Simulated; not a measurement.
# C2H9BO: a spread of methods and bases

How do the results and run time of C2H9BO respond when the settings are drawn wide?

Program: an electronic-structure code, Gaussian basis. Level of theory: the settings change from run to run. These are calculated values, not measurements.

### 1 The geometry

An earlier PBE0-D4 in a triple-zeta def2 set relaxation fixed the geometry.

SMILES `C[BH-](C)[OH2+]`, 13 atoms, charge 0, spin multiplicity 1.

Atoms are counted from 1 here; the program's logs count them from 0.

Bond lengths: C1–B2 1.592 Å, C1–H5 1.094 Å, C1–H6 1.099 Å, C1–H7 1.096 Å, B2–C3 1.598 Å, B2–O4 1.760 Å, B2–H8 1.212 Å, C3–H9 1.096 Å, C3–H10 1.097 Å, C3–H11 1.098 Å, O4–H12 0.965 Å, O4–H13 0.964 Å. Angles: B2–C1–H5 113.5°, B2–C1–H6 113.5°, B2–C1–H7 109.0°, H5–C1–H6 108.0°, H5–C1–H7 106.6°, H6–C1–H7 105.8°, C1–B2–C3 117.3°, C1–B2–O4 102.3°, C1–B2–H8 115.9°, C3–B2–O4 103.9°, C3–B2–H8 115.0°, O4–B2–H8 98.4°, B2–C3–H9 108.8°, B2–C3–H10 114.3°, B2–C3–H11 113.6°, H9–C3–H10 105.7°, H9–C3–H11 106.0°, H10–C3–H11 107.8° and more.

### 2 CAM-B3LYP/def2-SVP

This run has atoms shaken by 0.08 Å.

in.yaml

```yaml
crystal:
  periodic: [false, false, false]
  atoms:
    - {symbol: C, position_ang: [-0.887770, 0.706452, -1.002300]}
    - {symbol: B, position_ang: [-0.199721, -0.415469, -0.409415]}
    - {symbol: C, position_ang: [1.442294, -0.091519, 0.318945]}
    - {symbol: O, position_ang: [-0.949661, -0.788908, 0.982921]}
    - {symbol: H, position_ang: [-1.900518, 0.513266, -1.120245]}
    - {symbol: H, position_ang: [-0.754858, 1.669909, -0.368210]}
    - {symbol: H, position_ang: [-0.396694, 0.871037, -1.913597]}
    - {symbol: H, position_ang: [-0.244483, -1.517687, -0.764964]}
    - {symbol: H, position_ang: [2.128351, -0.009781, -0.643456]}
    - {symbol: H, position_ang: [1.954136, -0.812256, 0.679537]}
    - {symbol: H, position_ang: [1.559669, 0.882783, 0.674955]}
    - {symbol: H, position_ang: [-1.036142, 0.133885, 1.841633]}
    - {symbol: H, position_ang: [-0.468386, -1.410778, 1.657568]}
basis:
  gaussian: {orbitals: def2-SVP}
hamiltonian: {xc: {name: CAM-B3LYP}}
```

Command:

```sh
> dft run in.yaml --threads 2 --pin off --events-out ev --progress --plain --max-ram 32768MiB --backend cpu
```

The log of the run:

```text
Functional definition: CAM-B3LYP
  name "CAM-B3LYP"
  cite "Yanai, Tew & Handy, Chem. Phys. Lett. 393, 51 (2004) doi:10.1016/j.cplett.2004.06.011"
  cite "Iikura, Tsuneda, Yanai & Hirao, J. Chem. Phys. 115, 3540 (2001) doi:10.1063/1.1383587"
  cite "Becke, Phys. Rev. A 38, 3098 (1988) doi:10.1103/PhysRevA.38.3098"
  cite "Lee, Yang & Parr, Phys. Rev. B 37, 785 (1988) doi:10.1103/PhysRevB.37.785"
  cite "Vosko, Wilk & Nusair, Can. J. Phys. 58, 1200 (1980) doi:10.1139/p80-159"
  parameter alpha = 0.19
  parameter beta = 0.46
  parameter omega = 0.33/bohr
  parameter ac = 0.81
  # Exact exchange under (alpha + beta erf(omega r))/r, Becke's under what is left of 1/r.
  exchange = (1 - alpha - beta)*b88_x + beta*b88_x_sr(omega) + alpha*exact_x + beta*exact_x_lr(omega)
  correlation = (1 - ac)*vwn5_c + ac*lyp_c
1135 factors; their error is unknown
316 factors; integrals over basis functions are off by at most 1.0e-5 eV
mean field evaluation 1: about -4925.6865 eV, gradient 6.1e1 eV
mean field evaluation 2: about -4926.0759 eV, gradient 6.3e1 eV
mean field evaluation 4: about -4934.6799 eV, gradient 2.4e0 eV
mean field evaluation 8: about -4934.6928 eV, gradient 1.1e-1 eV
mean field evaluation 16: about -4934.6794 eV, gradient 1.0e-4 eV
mean field -4934.67938724 eV, -181.3461226351 hartree, gradient 2.9e-5 eV, S^2 0.000000; 0 other end points of the search recorded, 0 dependent functions left out
reference -4934.67950059 eV, -181.3461268009 hartree; 17, 17 occupied and 84, 84 virtual orbitals, 1135 factors
Total energy: -4934.67950059 eV, -181.3461268009 hartree
```

Run time: 2.2 s. Hardware: 2 threads, shared host.

### 3 r2SCAN0/def2-mTZVP

Set apart from the defaults: coordinates scaled by 1.05.

in.yaml

```yaml
crystal:
  periodic: [false, false, false]
  atoms:
    - {symbol: C, position_ang: [-0.955084, 0.794022, -1.018070]}
    - {symbol: B, position_ang: [-0.071058, -0.442157, -0.323180]}
    - {symbol: C, position_ang: [1.484274, -0.079901, 0.192684]}
    - {symbol: O, position_ang: [-0.996905, -0.755908, 1.244764]}
    - {symbol: H, position_ang: [-2.055836, 0.522106, -1.201999]}
    - {symbol: H, position_ang: [-0.927335, 1.775709, -0.412753]}
    - {symbol: H, position_ang: [-0.502723, 1.045635, -2.045343]}
    - {symbol: H, position_ang: [-0.208729, -1.591194, -0.853424]}
    - {symbol: H, position_ang: [2.153824, 0.078921, -0.729483]}
    - {symbol: H, position_ang: [1.988315, -0.916659, 0.803076]}
    - {symbol: H, position_ang: [1.552200, 0.894430, 0.806099]}
    - {symbol: H, position_ang: [-0.960219, 0.095693, 1.793167]}
    - {symbol: H, position_ang: [-0.479306, -1.457237, 1.760107]}
basis:
  gaussian: {orbitals: def2-mTZVP}
hamiltonian: {xc: {name: r2SCAN0}}
```

Same command.

The log of the run, shortened:

```text
Functional definition: r2SCAN0
  name "r2SCAN0"
  cite "Bursch, Neugebauer, Ehlert & Grimme, J. Chem. Phys. 156, 134105 (2022) doi:10.1063/5.0086040"
  cite "Furness, Kaplan, Ning, Perdew & Sun, J. Phys. Chem. Lett. 11, 8208 (2020) doi:10.1021/acs.jpclett.0c02405"
  cite "Furness, Kaplan, Ning, Perdew & Sun, J. Phys. Chem. Lett. 11, 9248 (2020) doi:10.1021/acs.jpclett.0c03077"
  parent r2scan
[...]
1090 factors; their error is unknown
[...]
mean field -4941.75432631 eV, -181.6061218507 hartree, gradient 2.0e-5 eV, S^2 0.000000; 0 other end points of the search recorded, 0 dependent functions left out
reference -4941.75433651 eV, -181.6061222254 hartree; 17, 17 occupied and 91, 91 virtual orbitals, 1090 factors
Total energy: -4941.75433651 eV, -181.6061222254 hartree
```

Run time: 3 s. Hardware: 2 threads, shared host.

### 4 r2SCANh/cc-pVTZ-DK

Set apart from the defaults: multiplicity 3, the search for lower states set to light.

in.yaml

```yaml
crystal:
  periodic: [false, false, false]
  atoms:
    - {symbol: C, position_ang: [-0.909604, 0.756211, -0.969591]}
    - {symbol: B, position_ang: [-0.067674, -0.421102, -0.307791]}
    - {symbol: C, position_ang: [1.413594, -0.076096, 0.183509]}
    - {symbol: O, position_ang: [-0.949433, -0.719913, 1.185489]}
    - {symbol: H, position_ang: [-1.957939, 0.497244, -1.144761]}
    - {symbol: H, position_ang: [-0.883176, 1.691151, -0.393098]}
    - {symbol: H, position_ang: [-0.478784, 0.995843, -1.947945]}
    - {symbol: H, position_ang: [-0.198789, -1.515423, -0.812785]}
    - {symbol: H, position_ang: [2.051261, 0.075163, -0.694746]}
    - {symbol: H, position_ang: [1.893634, -0.873009, 0.764835]}
    - {symbol: H, position_ang: [1.478286, 0.851838, 0.767714]}
    - {symbol: H, position_ang: [-0.914494, 0.091136, 1.707778]}
    - {symbol: H, position_ang: [-0.456482, -1.387845, 1.676292]}
basis:
  gaussian: {orbitals: cc-pVTZ-DK}
magnetization: {spin_polarized: true, initial_magnetization: 2}
hamiltonian: {xc: {name: r2SCANh}}
scf: {lower_state_search: light}
output: {forces: true}
```

Launched as before.

The log of the run, shortened:

```text
Functional definition: r2SCANh
  name "r2SCANh"
  cite "Bursch, Neugebauer, Ehlert & Grimme, J. Chem. Phys. 156, 134105 (2022) doi:10.1063/5.0086040"
  cite "Furness, Kaplan, Ning, Perdew & Sun, J. Phys. Chem. Lett. 11, 8208 (2020) doi:10.1021/acs.jpclett.0c02405"
  cite "Furness, Kaplan, Ning, Perdew & Sun, J. Phys. Chem. Lett. 11, 9248 (2020) doi:10.1021/acs.jpclett.0c03077"
  parent r2scan
[...]
1250 factors; their error is unknown
[...]
mean field -4939.03261897 eV, -181.5061009506 hartree, gradient 8.3e-6 eV, S^2 2.007742; 3 other end points of the search recorded, 0 dependent functions left out
[...]
reference -4939.03263443 eV, -181.5061015189 hartree; 18, 16 occupied and 228, 230 virtual orbitals, 1250 factors
Total energy: -4939.03263443 eV, -181.5061015189 hartree
Relativity: scalar
[...]
Atom 3 at    -0.949433    -0.719913     1.185489 Å, force     0.195225    -0.106400    -4.004723 eV/Å
Atom 4 at    -1.957939     0.497244    -1.144761 Å, force    -0.058662     0.012324     0.224205 eV/Å
Atom 5 at    -0.883176     1.691151    -0.393098 Å, force    -0.214593    -0.235147     0.076306 eV/Å
Atom 6 at    -0.478784     0.995843    -1.947945 Å, force    -0.016148     0.071979    -0.166618 eV/Å
Atom 7 at    -0.198789    -1.515423    -0.812785 Å, force     1.106509    -0.737735    -0.432770 eV/Å
Atom 8 at     2.051261     0.075163    -0.694746 Å, force    -0.348104    -0.152498    -0.665673 eV/Å
Atom 9 at     1.893634    -0.873009     0.764835 Å, force    -0.447733     0.156535    -0.065613 eV/Å
Atom 10 at     1.478286     0.851838     0.767714 Å, force    -1.098415    -0.310997     0.002306 eV/Å
Atom 11 at    -0.914494     0.091136     1.707778 Å, force    -0.274641     2.151477     1.659476 eV/Å
Atom 12 at    -0.456482    -1.387845     1.676292 Å, force     1.098942    -1.906743     1.566066 eV/Å
Dipole moment:     0.391851     0.187575    -0.516496 e Å
```

Wall time 46 s (2 threads, shared host); peak memory 1 GiB.

Largest force 5.681 eV/Å, dipole 3.24 D, ⟨S²⟩ 2.008.

### 5 LC-wPBE/6-31++G**

This run has density fitting with cc-pVTZ-jkfit, a grid of angular degree 23, high accuracy.

in.yaml: that of step 4 with these lines changed.

```diff
@@ -17,6 +17,4 @@
 basis:
-  gaussian: {orbitals: cc-pVTZ-DK}
-magnetization: {spin_polarized: true, initial_magnetization: 2}
-hamiltonian: {xc: {name: r2SCANh}}
-scf: {lower_state_search: light}
-output: {forces: true}
+  gaussian: {orbitals: "6-31++G**", fitting: {mean_field: cc-pVTZ-jkfit}, final_grid: {core_spheres: 8, valence_spheres: 7, degree: 23}}
+hamiltonian: {xc: {name: LC-wPBE}}
+accuracy: high
```

Same command.

The log of the run, shortened:

```text
Functional definition: LC-wPBE
  name "LC-wPBE"
  cite "Vydrov & Scuseria, J. Chem. Phys. 125, 234109 (2006) doi:10.1063/1.2409292"
  cite "Heyd & Scuseria, J. Chem. Phys. 120, 7274 (2004) doi:10.1063/1.1668634"
  cite "Ernzerhof & Perdew, J. Chem. Phys. 109, 3313 (1998) doi:10.1063/1.476928"
  cite "Perdew, Burke & Ernzerhof, Phys. Rev. Lett. 77, 3865 (1996) doi:10.1103/PhysRevLett.77.3865"
  parent pbe
[...]
586 factors; integrals over basis functions are off by at most 1.3e-1 eV
586 factors; integrals over basis functions are off by at most 1.8e-3 eV
[...]
mean field -4942.02427706 eV, -181.6160423577 hartree, gradient 4.9e-8 eV, S^2 0.000000; 0 other end points of the search recorded, 0 dependent functions left out
reference -4942.02427706 eV, -181.6160423577 hartree; 17, 17 occupied and 113, 113 virtual orbitals, 586 factors
Total energy: -4942.02427706 eV, -181.6160423577 hartree
```

Wall time 2.3 s (2 threads, shared host).

### 6 B2GP-PLYP/x2c-TZVPPall

Set apart from the defaults: charge +1, multiplicity 2, atoms shaken by 0.03 Å.

in.yaml

```yaml
crystal:
  periodic: [false, false, false]
  atoms:
    - {symbol: C, position_ang: [-0.892550, 0.717702, -0.992766]}
    - {symbol: B, position_ang: [-0.026928, -0.410038, -0.305645]}
    - {symbol: C, position_ang: [1.383842, -0.105167, 0.216180]}
    - {symbol: O, position_ang: [-0.942156, -0.700826, 1.208655]}
    - {symbol: H, position_ang: [-1.960058, 0.511489, -1.133344]}
    - {symbol: H, position_ang: [-0.858969, 1.706413, -0.405215]}
    - {symbol: H, position_ang: [-0.462061, 1.003402, -1.913854]}
    - {symbol: H, position_ang: [-0.161371, -1.508155, -0.854976]}
    - {symbol: H, position_ang: [2.017555, 0.107392, -0.670948]}
    - {symbol: H, position_ang: [1.896734, -0.917226, 0.817115]}
    - {symbol: H, position_ang: [1.429504, 0.885510, 0.730165]}
    - {symbol: H, position_ang: [-0.905919, 0.157541, 1.754445]}
    - {symbol: H, position_ang: [-0.476244, -1.385366, 1.656689]}
basis:
  gaussian: {orbitals: x2c-TZVPPall}
total_charge: 1
magnetization: {spin_polarized: true, initial_magnetization: 1}
hamiltonian: {xc: {name: B2GP-PLYP}}
output: {forces: true}
```

The command is unchanged.

The log of the run, shortened:

```text
Functional definition: B2GP-PLYP
  name "B2GP-PLYP"
  cite "Karton, Tarnopolsky, Lamère, Schatz & Martin, J. Phys. Chem. A 112, 12868 (2008) doi:10.1021/jp801805p"
  cite "Becke, Phys. Rev. A 38, 3098 (1988) doi:10.1103/PhysRevA.38.3098"
  cite "Lee, Yang & Parr, Phys. Rev. B 37, 785 (1988) doi:10.1103/PhysRevB.37.785"
[...]
1447 factors; integrals over basis functions are off by at most 1.1e-3 eV
[...]
mean field -4925.19836230 eV, -180.9977013953 hartree, gradient 4.3e-6 eV, S^2 0.762784; 2 other end points of the search recorded, 0 dependent functions left out
4 core orbitals not correlated: weight in the atoms' cores, before any rotation towards them, 1.000 or more for the frozen orbitals, at most 0.000 for the correlated occupied ones
reference -4925.19847749 eV, -180.9977056282 hartree; 13, 12 occupied and 233, 234 virtual orbitals, 1447 factors
[...]
Atom 3 at    -0.942156    -0.700826     1.208655 Å, force    -0.196059     2.534397    -0.665705 eV/Å
Atom 4 at    -1.960058     0.511489    -1.133344 Å, force     0.360920     0.030178    -0.123379 eV/Å
Atom 5 at    -0.858969     1.706413    -0.405215 Å, force     0.309696    -1.535913     0.209131 eV/Å
Atom 6 at    -0.462061     1.003402    -1.913854 Å, force     0.369575    -0.071594    -1.279185 eV/Å
Atom 7 at    -0.161371    -1.508155    -0.854976 Å, force    -0.119553    -0.838360    -1.060107 eV/Å
Atom 8 at     2.017555     0.107392    -0.670948 Å, force    -0.159763    -0.533916     0.394011 eV/Å
Atom 9 at     1.896734    -0.917226     0.817115 Å, force    -0.411139     1.240787    -0.572536 eV/Å
Atom 10 at     1.429504     0.885510     0.730165 Å, force    -0.636292    -0.713560     0.229553 eV/Å
Atom 11 at    -0.905919     0.157541     1.754445 Å, force    -0.107363    -2.096629    -0.933132 eV/Å
Atom 12 at    -0.476244    -1.385366     1.656689 Å, force     0.483707    -0.745472     1.148889 eV/Å
Dipole moment:     0.043191    -0.111633     0.300848 e Å
```

Wall time 61 s (2 threads, shared host); peak memory 1.2 GiB.

Largest force 5.082 eV/Å, ⟨S²⟩ 0.763.

[end of part 1 of 2]
